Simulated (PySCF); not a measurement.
**Br2: a composite coupled-cluster curve**

Aim: bond length, wavenumber and bond energy of Br2 near the limit of CCSD(T), built from two basis sets and any small corrections listed.

Method: CCSD(T) on RHF, scalar-relativistic core potentials; program: PySCF 2.14.0.

2 further runs of the same task are left out: 2 set aside as unsound or not needed.

### Step 1. The job

```yaml
molecule: Br2
state: singlet, unpaired electrons none
smaller_basis: Br cc-pVTZ-PP with ECP10
larger_basis: Br cc-pVQZ-PP with ECP10
frozen_core_orbitals: 18
extrapolation: correlation as n⁻³ (n = 3, 4), Hartree–Fock as (n+1)·exp(−9√n)
corrections: none
distances_Å: 2.0172, 2.1089, 2.2005, 2.2922, 2.3839, 2.4985, 2.6131
masses_u: 78.9183, 78.9183
dissociation_limit: Br + Br
```

Started as:

```console
$ OMP_NUM_THREADS=4 python comp.py task.json out
```

### Step 2. The runs

Q: Predict the outcome of this session. Wanted: for each run, Re; ωe; ωexe; αe; De.

**Answer**, as computed:

```csv
level,Re (Å),ωe (cm⁻¹),ωexe (cm⁻¹),αe (cm⁻¹),De (eV)
CCSD(T)/cc-pVTZ(-PP),2.3074,319.0,1.04,0.000310,1.991
CCSD(T)/cc-pVQZ(-PP),2.2958,324.6,1.02,0.000307,2.136
HF/CBS,2.2692,355.6,0.755,0.000251,0.659
MP2/CBS,2.2716,344.3,0.887,0.000280,2.372
CCSD/CBS,2.2811,337.2,0.923,0.000287,2.050
CCSD(T)/CBS,2.2893,328.4,1.02,0.000305,2.234
```

Differences from the measured constants:

| level | Re (mÅ) | ωe (%) |
| --- | --- | --- |
| CCSD(T)/cc-pVTZ(-PP) | +26 | -1.9 |
| CCSD(T)/cc-pVQZ(-PP) | +15 | -0.2 |
| HF/CBS | -12 | +9.3 |
| MP2/CBS | -9 | +5.8 |
| CCSD/CBS | 0 | +3.7 |
| CCSD(T)/CBS | +8 | +1.0 |

**Reading.** The last step gives Re = 2.2893 Å, ωe = 328.4 cm⁻¹ and De = 2.234 eV; the smaller basis alone is off from it by +18.2 mÅ and -0.24 eV. Near the minimum the mean field binds by 0.65 eV and correlation adds 1.58 eV of binding. Measured (Huber and Herzberg, Constants of Diatomic Molecules, 1979): Re = 2.28105 Å, ωe = 325.321 cm⁻¹, so the last step misses by +8.2 mÅ and +3.1 cm⁻¹. T1 is 0.008. Spin–orbit coupling and excitations beyond (T) are left out.

**Sources of the measured values.**

From Huber and Herzberg, Constants of Diatomic Molecules, 1979, for the gas: bond length Re 2.28105 Å; harmonic wavenumber ωe 325.321 cm⁻¹.
